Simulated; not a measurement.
**MgSe+ (doublet): wB97M-V, HSE06 over a scan of the distance Se1–Mg2, cc-pVDZ**

Aim: run MgSe+ (doublet) with these functionals over a scan of the distance Se1–Mg2, and hold them against the top wave-function level at the same points.

The runs use an electronic-structure code, Gaussian basis; cc-pVDZ, all electrons in the functionals.

The runs, in order: wB97M-V, HSE06, at 1.928 Å; 2.162 Å; 2.369 Å; 2.638 Å; 2.846 Å; 3.285 Å; 3.821 Å; 4.416 Å; 5.243 Å; 6.485 Å; 8.248 Å.

42 further runs of the same task are left out: 23 for a known fault of the program, 15 that didn't finish, 4 set aside as unsound or not needed. Runs told in other sessions of the task aren't counted.

**1. The geometry**

The geometry derives from a PBE0/def2-TZVP stationary point (not a proven minimum). One bond is set to the value named and the two fragments are kept rigid. No spin-orbit coupling is included. The filled d shell of Se may be among the frozen orbitals whatever the setting's name suggests.

2 atoms, charge 1, spin multiplicity 2.

Atoms are counted from 1 here; the program's logs count them from 0.

Bond lengths: Se1–Mg2 2.369 Å.

No dispersion term is added; wB97M-V holds VV10 nonlocal correlation. HSE06 is the plane-wave form.

The geometry shown and the zero of energy belong to the point 2.369 Å. The yardstick, FCI, and other wave-function levels (R restricted, U unrestricted, valence and pair active spaces) come from earlier runs.

**2. wB97M-V, 1.928 Å**

Contents of in.yaml:

```yaml
crystal:
  periodic: [false, false, false]
  atoms:
    - {symbol: Se, position_ang: [0.000000, 0.000000, 0.000000]}
    - {symbol: Mg, position_ang: [0.000000, 0.000000, 1.928000]}
basis:
  gaussian: {orbitals: cc-pVDZ}
total_charge: 1
magnetization: {spin_polarized: true, initial_magnetization: 1}
hamiltonian: {xc: {name: wB97M-V}}
output: {orbitals: {seedname: orbitals}}
```

On the command line:

```
$ dft run in.yaml --threads 1 --pin off --events-out ev --progress --plain --max-ram 2393MiB
```

Output, shortened:

```text
Functional definition: wB97M-V
  name "wB97M-V"
  cite "Mardirossian & Head-Gordon, J. Chem. Phys. 144, 214110 (2016) doi:10.1063/1.4952647"
  cite "Becke, J. Chem. Phys. 107, 8554 (1997) doi:10.1063/1.475007"
  cite "Vydrov & Van Voorhis, J. Chem. Phys. 133, 244103 (2010) doi:10.1063/1.3521275"
  # Of w^i u^j: cxij and so on, Table III.
[...]
  gx(w, u) = 1 - cx + cx01*u + cx10*w
  gss(w, u) = css00 + css04*u^4 + css10*w + css20*w^2 + css43*w^4*u^3
  gos(w, u) = cos00 + cos10*w + (cos20 + cos21*u)*w^2 + (cos60 + cos61*u)*w^6
[...]
      + integral(e_c_pw_mod_opposite_spin*gos(b97_w_opposite, b97_u_opposite)) + vv10(b, c)
492 factors; integrals over basis functions are off by at most 8.5e-4 eV
134 factors; integrals over basis functions are off by at most 7.8e-5 eV
[...]
mean field -70779.89042794 eV, -2601.1129968940 hartree, gradient 5.3e-5 eV, S^2 0.752235; 1 other end points of the search recorded, 0 dependent functions left out
reference -70779.89047452 eV, -2601.1129986058 hartree; 23, 22 occupied and 22, 23 virtual orbitals, 492 factors
Total energy: -70779.89047452 eV, -2601.1129986058 hartree
```

Wall time 11 s (1 thread of Arm Neoverse V1, shared host).

From the report: ⟨S²⟩ of the determinant 0.752 (pure doublet: 0.75).

**3. wB97M-V, 2.162 Å**

Contents of in.yaml:

```yaml
crystal:
  periodic: [false, false, false]
  atoms:
    - {symbol: Se, position_ang: [0.000000, 0.000000, 0.000000]}
    - {symbol: Mg, position_ang: [0.000000, 0.000000, 2.162000]}
basis:
  gaussian: {orbitals: cc-pVDZ}
total_charge: 1
magnetization: {spin_polarized: true, initial_magnetization: 1}
hamiltonian: {xc: {name: wB97M-V}}
output: {forces: true, orbitals: {seedname: orbitals}}
```

Same command.

Output, shortened:

```text
Functional definition: wB97M-V
  name "wB97M-V"
  cite "Mardirossian & Head-Gordon, J. Chem. Phys. 144, 214110 (2016) doi:10.1063/1.4952647"
  cite "Becke, J. Chem. Phys. 107, 8554 (1997) doi:10.1063/1.475007"
  cite "Vydrov & Van Voorhis, J. Chem. Phys. 133, 244103 (2010) doi:10.1063/1.3521275"
  # Of w^i u^j: cxij and so on, Table III.
[...]
  gx(w, u) = 1 - cx + cx01*u + cx10*w
  gss(w, u) = css00 + css04*u^4 + css10*w + css20*w^2 + css43*w^4*u^3
  gos(w, u) = cos00 + cos10*w + (cos20 + cos21*u)*w^2 + (cos60 + cos61*u)*w^6
[...]
      + integral(e_c_pw_mod_opposite_spin*gos(b97_w_opposite, b97_u_opposite)) + vv10(b, c)
492 factors; integrals over basis functions are off by at most 6.9e-4 eV
135 factors; integrals over basis functions are off by at most 5.9e-5 eV
[...]
mean field -70781.39805263 eV, -2601.1684010795 hartree, gradient 4.7e-5 eV, S^2 0.752772; 0 other end points of the search recorded, 0 dependent functions left out
[...]
reference -70781.39809876 eV, -2601.1684027745 hartree; 23, 22 occupied and 22, 23 virtual orbitals, 492 factors
Total energy: -70781.39809876 eV, -2601.1684027745 hartree
Atom 0 at     0.000000     0.000000     0.000000 Å, force    -0.000000    -0.000000    -3.148039 eV/Å
Atom 1 at     0.000000     0.000000     2.162000 Å, force     0.000000    -0.000000     3.148039 eV/Å
Dipole moment:    -0.000000     0.000000     2.030889 e Å
```

Wall time 12 s (1 thread of Arm Neoverse V1, shared host).

From the report: ⟨S²⟩ of the determinant 0.753 (pure doublet: 0.75).

**4. wB97M-V, 2.369 Å**

Contents of in.yaml:

```yaml
crystal:
  periodic: [false, false, false]
  atoms:
    - {symbol: Se, position_ang: [0.000000, 0.000000, 0.000000]}
    - {symbol: Mg, position_ang: [0.000000, 0.000000, 2.369500]}
basis:
  gaussian: {orbitals: cc-pVDZ}
total_charge: 1
magnetization: {spin_polarized: true, initial_magnetization: 1}
hamiltonian: {xc: {name: wB97M-V}}
output: {orbitals: {seedname: orbitals}}
```

Launched as before.

Output, shortened:

```text
Functional definition: wB97M-V
  name "wB97M-V"
  cite "Mardirossian & Head-Gordon, J. Chem. Phys. 144, 214110 (2016) doi:10.1063/1.4952647"
  cite "Becke, J. Chem. Phys. 107, 8554 (1997) doi:10.1063/1.475007"
  cite "Vydrov & Van Voorhis, J. Chem. Phys. 133, 244103 (2010) doi:10.1063/1.3521275"
  # Of w^i u^j: cxij and so on, Table III.
[...]
  gx(w, u) = 1 - cx + cx01*u + cx10*w
  gss(w, u) = css00 + css04*u^4 + css10*w + css20*w^2 + css43*w^4*u^3
  gos(w, u) = cos00 + cos10*w + (cos20 + cos21*u)*w^2 + (cos60 + cos61*u)*w^6
[...]
      + integral(e_c_pw_mod_opposite_spin*gos(b97_w_opposite, b97_u_opposite)) + vv10(b, c)
493 factors; integrals over basis functions are off by at most 6.3e-4 eV
135 factors; integrals over basis functions are off by at most 6.4e-5 eV
[...]
mean field -70781.68259960 eV, -2601.1788579876 hartree, gradient 2.5e-5 eV, S^2 0.753909; 1 other end points of the search recorded, 0 dependent functions left out
reference -70781.68264497 eV, -2601.1788596551 hartree; 23, 22 occupied and 22, 23 virtual orbitals, 493 factors
Total energy: -70781.68264497 eV, -2601.1788596551 hartree
```

Wall time 12 s (1 thread of Arm Neoverse V1, shared host).

From the report: ⟨S²⟩ of the determinant 0.754 (pure doublet: 0.75).

**5. wB97M-V, 2.638 Å**

in.yaml, as its differences from that of step 4:

```diff
@@ -4,3 +4,3 @@
     - {symbol: Se, position_ang: [0.000000, 0.000000, 0.000000]}
-    - {symbol: Mg, position_ang: [0.000000, 0.000000, 2.369500]}
+    - {symbol: Mg, position_ang: [0.000000, 0.000000, 2.638000]}
 basis:
```

Launched as before.

Output, shortened:

```text
Functional definition: wB97M-V
  name "wB97M-V"
  cite "Mardirossian & Head-Gordon, J. Chem. Phys. 144, 214110 (2016) doi:10.1063/1.4952647"
  cite "Becke, J. Chem. Phys. 107, 8554 (1997) doi:10.1063/1.475007"
  cite "Vydrov & Van Voorhis, J. Chem. Phys. 133, 244103 (2010) doi:10.1063/1.3521275"
  # Of w^i u^j: cxij and so on, Table III.
[...]
  gx(w, u) = 1 - cx + cx01*u + cx10*w
  gss(w, u) = css00 + css04*u^4 + css10*w + css20*w^2 + css43*w^4*u^3
  gos(w, u) = cos00 + cos10*w + (cos20 + cos21*u)*w^2 + (cos60 + cos61*u)*w^6
[...]
      + integral(e_c_pw_mod_opposite_spin*gos(b97_w_opposite, b97_u_opposite)) + vv10(b, c)
493 factors; integrals over basis functions are off by at most 9.1e-4 eV
135 factors; integrals over basis functions are off by at most 6.7e-5 eV
[...]
mean field -70781.40651867 eV, -2601.1687122006 hartree, gradient 9.6e-6 eV, S^2 0.759068; 3 other end points of the search recorded, 0 dependent functions left out
reference -70781.40656338 eV, -2601.1687138437 hartree; 23, 22 occupied and 22, 23 virtual orbitals, 493 factors
Total energy: -70781.40656338 eV, -2601.1687138437 hartree
```

It took 14 s on 1 thread of Arm Neoverse V1, shared host.

From the report: ⟨S²⟩ of the determinant 0.759 (pure doublet: 0.75).

From 2.369 Å: +0.276 eV.

**6. wB97M-V, 2.846 Å**

Contents of in.yaml:

```yaml
crystal:
  periodic: [false, false, false]
  atoms:
    - {symbol: Se, position_ang: [0.000000, 0.000000, 0.000000]}
    - {symbol: Mg, position_ang: [0.000000, 0.000000, 2.846000]}
basis:
  gaussian: {orbitals: cc-pVDZ}
total_charge: 1
magnetization: {spin_polarized: true, initial_magnetization: 1}
hamiltonian: {xc: {name: wB97M-V}}
output: {forces: true, orbitals: {seedname: orbitals}}
```

Launched as before.

Output, shortened:

```text
Functional definition: wB97M-V
  name "wB97M-V"
  cite "Mardirossian & Head-Gordon, J. Chem. Phys. 144, 214110 (2016) doi:10.1063/1.4952647"
  cite "Becke, J. Chem. Phys. 107, 8554 (1997) doi:10.1063/1.475007"
  cite "Vydrov & Van Voorhis, J. Chem. Phys. 133, 244103 (2010) doi:10.1063/1.3521275"
  # Of w^i u^j: cxij and so on, Table III.
[...]
  gx(w, u) = 1 - cx + cx01*u + cx10*w
  gss(w, u) = css00 + css04*u^4 + css10*w + css20*w^2 + css43*w^4*u^3
  gos(w, u) = cos00 + cos10*w + (cos20 + cos21*u)*w^2 + (cos60 + cos61*u)*w^6
[...]
      + integral(e_c_pw_mod_opposite_spin*gos(b97_w_opposite, b97_u_opposite)) + vv10(b, c)
493 factors; integrals over basis functions are off by at most 9.0e-4 eV
135 factors; integrals over basis functions are off by at most 7.1e-5 eV
[...]
mean field -70781.00126455 eV, -2601.1538193865 hartree, gradient 2.2e-5 eV, S^2 0.782064; 4 other end points of the search recorded, 0 dependent functions left out
[...]
reference -70781.00130880 eV, -2601.1538210127 hartree; 23, 22 occupied and 22, 23 virtual orbitals, 493 factors
Total energy: -70781.00130880 eV, -2601.1538210127 hartree
Atom 0 at     0.000000     0.000000     0.000000 Å, force     0.000000    -0.000000     2.075891 eV/Å
Atom 1 at     0.000000     0.000000     2.846000 Å, force    -0.000000    -0.000000    -2.075891 eV/Å
Dipole moment:    -0.000000    -0.000000     2.415712 e Å
```

Wall time 20 s (1 thread of Arm Neoverse V1, shared host).

From the report: ⟨S²⟩ of the determinant 0.782 (pure doublet: 0.75).

From 2.369 Å: +0.681 eV.

**7. wB97M-V, 3.285 Å**

in.yaml, as its differences from that of step 6:

```diff
@@ -4,3 +4,3 @@
     - {symbol: Se, position_ang: [0.000000, 0.000000, 0.000000]}
-    - {symbol: Mg, position_ang: [0.000000, 0.000000, 2.846000]}
+    - {symbol: Mg, position_ang: [0.000000, 0.000000, 3.285000]}
 basis:
```

Launched as before.

Output, shortened:

```text
Functional definition: wB97M-V
  name "wB97M-V"
  cite "Mardirossian & Head-Gordon, J. Chem. Phys. 144, 214110 (2016) doi:10.1063/1.4952647"
  cite "Becke, J. Chem. Phys. 107, 8554 (1997) doi:10.1063/1.475007"
  cite "Vydrov & Van Voorhis, J. Chem. Phys. 133, 244103 (2010) doi:10.1063/1.3521275"
  # Of w^i u^j: cxij and so on, Table III.
[...]
  gx(w, u) = 1 - cx + cx01*u + cx10*w
  gss(w, u) = css00 + css04*u^4 + css10*w + css20*w^2 + css43*w^4*u^3
  gos(w, u) = cos00 + cos10*w + (cos20 + cos21*u)*w^2 + (cos60 + cos61*u)*w^6
[...]
      + integral(e_c_pw_mod_opposite_spin*gos(b97_w_opposite, b97_u_opposite)) + vv10(b, c)
490 factors; integrals over basis functions are off by at most 5.7e-4 eV
135 factors; integrals over basis functions are off by at most 1.1e-4 eV
[...]
mean field -70780.51023168 eV, -2601.1357742611 hartree, gradient 7.5e-6 eV, S^2 1.752288; 5 other end points of the search recorded, 0 dependent functions left out
[...]
reference -70780.51027270 eV, -2601.1357757686 hartree; 23, 22 occupied and 22, 23 virtual orbitals, 490 factors
Total energy: -70780.51027270 eV, -2601.1357757686 hartree
Atom 0 at     0.000000     0.000000     0.000000 Å, force     0.000000    -0.000000     0.448053 eV/Å
Atom 1 at     0.000000     0.000000     3.285000 Å, force    -0.000000     0.000000    -0.448053 eV/Å
Dipole moment:     0.000000    -0.000000     1.640172 e Å
```

Wall time 36 s (1 thread of Arm Neoverse V1, shared host).

From the report: ⟨S²⟩ of the determinant 1.752 (pure doublet: 0.75). The determinant of wB97M-V (⟨S²⟩ 1.75) is far from a pure spin state, so its energy mixes those of several spin states; that is harmless only where they are near-degenerate.

From 2.369 Å: +1.172 eV.

**8. wB97M-V, 3.821 Å**

in.yaml, as its differences from that of step 7:

```diff
@@ -4,3 +4,3 @@
     - {symbol: Se, position_ang: [0.000000, 0.000000, 0.000000]}
-    - {symbol: Mg, position_ang: [0.000000, 0.000000, 3.285000]}
+    - {symbol: Mg, position_ang: [0.000000, 0.000000, 3.821000]}
 basis:
```

Same command.

Output, shortened:

```text
Functional definition: wB97M-V
  name "wB97M-V"
  cite "Mardirossian & Head-Gordon, J. Chem. Phys. 144, 214110 (2016) doi:10.1063/1.4952647"
  cite "Becke, J. Chem. Phys. 107, 8554 (1997) doi:10.1063/1.475007"
  cite "Vydrov & Van Voorhis, J. Chem. Phys. 133, 244103 (2010) doi:10.1063/1.3521275"
  # Of w^i u^j: cxij and so on, Table III.
[...]
  gx(w, u) = 1 - cx + cx01*u + cx10*w
  gss(w, u) = css00 + css04*u^4 + css10*w + css20*w^2 + css43*w^4*u^3
  gos(w, u) = cos00 + cos10*w + (cos20 + cos21*u)*w^2 + (cos60 + cos61*u)*w^6
[...]
      + integral(e_c_pw_mod_opposite_spin*gos(b97_w_opposite, b97_u_opposite)) + vv10(b, c)
490 factors; integrals over basis functions are off by at most 4.1e-4 eV
135 factors; integrals over basis functions are off by at most 2.3e-4 eV
[...]
mean field -70780.25723805 eV, -2601.1264769169 hartree, gradient 1.1e-5 eV, S^2 1.752004; 5 other end points of the search recorded, 0 dependent functions left out
[...]
reference -70780.25728140 eV, -2601.1264785098 hartree; 23, 22 occupied and 22, 23 virtual orbitals, 490 factors
Total energy: -70780.25728140 eV, -2601.1264785098 hartree
Atom 0 at     0.000000     0.000000     0.000000 Å, force     0.000000    -0.000000     0.440628 eV/Å
Atom 1 at     0.000000     0.000000     3.821000 Å, force     0.000000    -0.000000    -0.440628 eV/Å
Dipole moment:    -0.000000     0.000000     2.238596 e Å
```

Wall time 38 s (1 thread of Arm Neoverse V1, shared host).

From the report: ⟨S²⟩ of the determinant 1.752 (pure doublet: 0.75). The determinant of wB97M-V (⟨S²⟩ 1.75) is far from a pure spin state, so its energy mixes those of several spin states; that is harmless only where they are near-degenerate.

From 2.369 Å: +1.425 eV.

**9. wB97M-V, 4.416 Å**

in.yaml, as its differences from that of step 8:

```diff
@@ -4,3 +4,3 @@
     - {symbol: Se, position_ang: [0.000000, 0.000000, 0.000000]}
-    - {symbol: Mg, position_ang: [0.000000, 0.000000, 3.821000]}
+    - {symbol: Mg, position_ang: [0.000000, 0.000000, 4.416000]}
 basis:
```

Launched as before.

Output, shortened:

```text
Functional definition: wB97M-V
  name "wB97M-V"
  cite "Mardirossian & Head-Gordon, J. Chem. Phys. 144, 214110 (2016) doi:10.1063/1.4952647"
  cite "Becke, J. Chem. Phys. 107, 8554 (1997) doi:10.1063/1.475007"
  cite "Vydrov & Van Voorhis, J. Chem. Phys. 133, 244103 (2010) doi:10.1063/1.3521275"
  # Of w^i u^j: cxij and so on, Table III.
[...]
  gx(w, u) = 1 - cx + cx01*u + cx10*w
  gss(w, u) = css00 + css04*u^4 + css10*w + css20*w^2 + css43*w^4*u^3
  gos(w, u) = cos00 + cos10*w + (cos20 + cos21*u)*w^2 + (cos60 + cos61*u)*w^6
[...]
      + integral(e_c_pw_mod_opposite_spin*gos(b97_w_opposite, b97_u_opposite)) + vv10(b, c)
490 factors; integrals over basis functions are off by at most 3.6e-4 eV
135 factors; integrals over basis functions are off by at most 4.3e-4 eV
[...]
mean field -70780.04563482 eV, -2601.1187006417 hartree, gradient 6.9e-7 eV, S^2 1.752020; 4 other end points of the search recorded, 0 dependent functions left out
[...]
reference -70780.04567990 eV, -2601.1187022981 hartree; 23, 22 occupied and 22, 23 virtual orbitals, 490 factors
Total energy: -70780.04567990 eV, -2601.1187022981 hartree
Atom 0 at     0.000000     0.000000     0.000000 Å, force     0.000000     0.000000     0.267370 eV/Å
Atom 1 at     0.000000     0.000000     4.416000 Å, force    -0.000000    -0.000000    -0.267370 eV/Å
Dipole moment:     0.000000    -0.000000     2.894184 e Å
```

Run time: 35 s. Hardware: 1 thread of Arm Neoverse V1, shared host.

From the report: ⟨S²⟩ of the determinant 1.752 (pure doublet: 0.75). The determinant of wB97M-V (⟨S²⟩ 1.75) is far from a pure spin state, so its energy mixes those of several spin states; that is harmless only where they are near-degenerate.

From 2.369 Å: +1.637 eV.

**10. wB97M-V, 5.243 Å**

Contents of in.yaml:

```yaml
crystal:
  periodic: [false, false, false]
  atoms:
    - {symbol: Se, position_ang: [0.000000, 0.000000, 0.000000]}
    - {symbol: Mg, position_ang: [0.000000, 0.000000, 5.243000]}
basis:
  gaussian: {orbitals: cc-pVDZ}
total_charge: 1
magnetization: {spin_polarized: true, initial_magnetization: 1}
hamiltonian: {xc: {name: wB97M-V}}
output: {orbitals: {seedname: orbitals}}
```

Same command.

Output, shortened:

```text
Functional definition: wB97M-V
  name "wB97M-V"
  cite "Mardirossian & Head-Gordon, J. Chem. Phys. 144, 214110 (2016) doi:10.1063/1.4952647"
  cite "Becke, J. Chem. Phys. 107, 8554 (1997) doi:10.1063/1.475007"
  cite "Vydrov & Van Voorhis, J. Chem. Phys. 133, 244103 (2010) doi:10.1063/1.3521275"
  # Of w^i u^j: cxij and so on, Table III.
[...]
  gx(w, u) = 1 - cx + cx01*u + cx10*w
  gss(w, u) = css00 + css04*u^4 + css10*w + css20*w^2 + css43*w^4*u^3
  gos(w, u) = cos00 + cos10*w + (cos20 + cos21*u)*w^2 + (cos60 + cos61*u)*w^6
[...]
      + integral(e_c_pw_mod_opposite_spin*gos(b97_w_opposite, b97_u_opposite)) + vv10(b, c)
490 factors; integrals over basis functions are off by at most 2.2e-4 eV
135 factors; integrals over basis functions are off by at most 7.3e-4 eV
[...]
mean field -70779.90381638 eV, -2601.1134889100 hartree, gradient 6.9e-6 eV, S^2 1.752472; 4 other end points of the search recorded, 0 dependent functions left out
reference -70779.90386378 eV, -2601.1134906518 hartree; 23, 22 occupied and 22, 23 virtual orbitals, 490 factors
Total energy: -70779.90386378 eV, -2601.1134906518 hartree
```

It took 40 s on 1 thread of Arm Neoverse V1, shared host.

From the report: ⟨S²⟩ of the determinant 1.752 (pure doublet: 0.75). The determinant of wB97M-V (⟨S²⟩ 1.75) is far from a pure spin state, so its energy mixes those of several spin states; that is harmless only where they are near-degenerate.

From 2.369 Å: +1.779 eV.

**11. wB97M-V, 6.485 Å**

in.yaml, as its differences from that of step 10:

```diff
@@ -4,3 +4,3 @@
     - {symbol: Se, position_ang: [0.000000, 0.000000, 0.000000]}
-    - {symbol: Mg, position_ang: [0.000000, 0.000000, 5.243000]}
+    - {symbol: Mg, position_ang: [0.000000, 0.000000, 6.485000]}
 basis:
```

The command is unchanged.

Output, shortened:

```text
Functional definition: wB97M-V
  name "wB97M-V"
  cite "Mardirossian & Head-Gordon, J. Chem. Phys. 144, 214110 (2016) doi:10.1063/1.4952647"
  cite "Becke, J. Chem. Phys. 107, 8554 (1997) doi:10.1063/1.475007"
  cite "Vydrov & Van Voorhis, J. Chem. Phys. 133, 244103 (2010) doi:10.1063/1.3521275"
  # Of w^i u^j: cxij and so on, Table III.
[...]
  gx(w, u) = 1 - cx + cx01*u + cx10*w
  gss(w, u) = css00 + css04*u^4 + css10*w + css20*w^2 + css43*w^4*u^3
  gos(w, u) = cos00 + cos10*w + (cos20 + cos21*u)*w^2 + (cos60 + cos61*u)*w^6
[...]
      + integral(e_c_pw_mod_opposite_spin*gos(b97_w_opposite, b97_u_opposite)) + vv10(b, c)
490 factors; integrals over basis functions are off by at most 2.3e-4 eV
136 factors; integrals over basis functions are off by at most 1.1e-4 eV
[...]
mean field -70779.82074616 eV, -2601.1104361357 hartree, gradient 6.2e-6 eV, S^2 1.751990; 4 other end points of the search recorded, 0 dependent functions left out
reference -70779.82079624 eV, -2601.1104379760 hartree; 23, 22 occupied and 22, 23 virtual orbitals, 490 factors
Total energy: -70779.82079624 eV, -2601.1104379760 hartree
```

Run time: 54 s. Hardware: 1 thread of Arm Neoverse V1, shared host.

From the report: ⟨S²⟩ of the determinant 1.752 (pure doublet: 0.75). The determinant of wB97M-V (⟨S²⟩ 1.75) is far from a pure spin state, so its energy mixes those of several spin states; that is harmless only where they are near-degenerate.

From 2.369 Å: +1.862 eV.

**12. wB97M-V, 8.248 Å**

Contents of in.yaml:

```yaml
crystal:
  periodic: [false, false, false]
  atoms:
    - {symbol: Se, position_ang: [0.000000, 0.000000, 0.000000]}
    - {symbol: Mg, position_ang: [0.000000, 0.000000, 8.248000]}
basis:
  gaussian: {orbitals: cc-pVDZ}
total_charge: 1
magnetization: {spin_polarized: true, initial_magnetization: 1}
hamiltonian: {xc: {name: wB97M-V}}
output: {forces: true, orbitals: {seedname: orbitals}}
```

Launched as before.

Output, shortened:

```text
Functional definition: wB97M-V
  name "wB97M-V"
  cite "Mardirossian & Head-Gordon, J. Chem. Phys. 144, 214110 (2016) doi:10.1063/1.4952647"
  cite "Becke, J. Chem. Phys. 107, 8554 (1997) doi:10.1063/1.475007"
  cite "Vydrov & Van Voorhis, J. Chem. Phys. 133, 244103 (2010) doi:10.1063/1.3521275"
  # Of w^i u^j: cxij and so on, Table III.
[...]
  gx(w, u) = 1 - cx + cx01*u + cx10*w
  gss(w, u) = css00 + css04*u^4 + css10*w + css20*w^2 + css43*w^4*u^3
  gos(w, u) = cos00 + cos10*w + (cos20 + cos21*u)*w^2 + (cos60 + cos61*u)*w^6
[...]
      + integral(e_c_pw_mod_opposite_spin*gos(b97_w_opposite, b97_u_opposite)) + vv10(b, c)
490 factors; integrals over basis functions are off by at most 1.5e-4 eV
136 factors; integrals over basis functions are off by at most 1.1e-4 eV
[...]
mean field -70779.78645115 eV, -2601.1091758176 hartree, gradient 1.6e-8 eV, S^2 1.751839; 4 other end points of the search recorded, 0 dependent functions left out
[...]
reference -70779.78650770 eV, -2601.1091778956 hartree; 23, 22 occupied and 22, 23 virtual orbitals, 490 factors
Total energy: -70779.78650770 eV, -2601.1091778956 hartree
Atom 0 at     0.000000     0.000000     0.000000 Å, force     0.000000     0.000000     0.008635 eV/Å
Atom 1 at     0.000000     0.000000     8.248000 Å, force     0.000000     0.000000    -0.008635 eV/Å
Dipole moment:    -0.000000    -0.000000     6.068233 e Å
```

Run time: 52 s. Hardware: 1 thread of Arm Neoverse V1, shared host.

From the report: ⟨S²⟩ of the determinant 1.752 (pure doublet: 0.75). The determinant of wB97M-V (⟨S²⟩ 1.75) is far from a pure spin state, so its energy mixes those of several spin states; that is harmless only where they are near-degenerate.

From 2.369 Å: +1.896 eV.

[end of part 1 of 2]
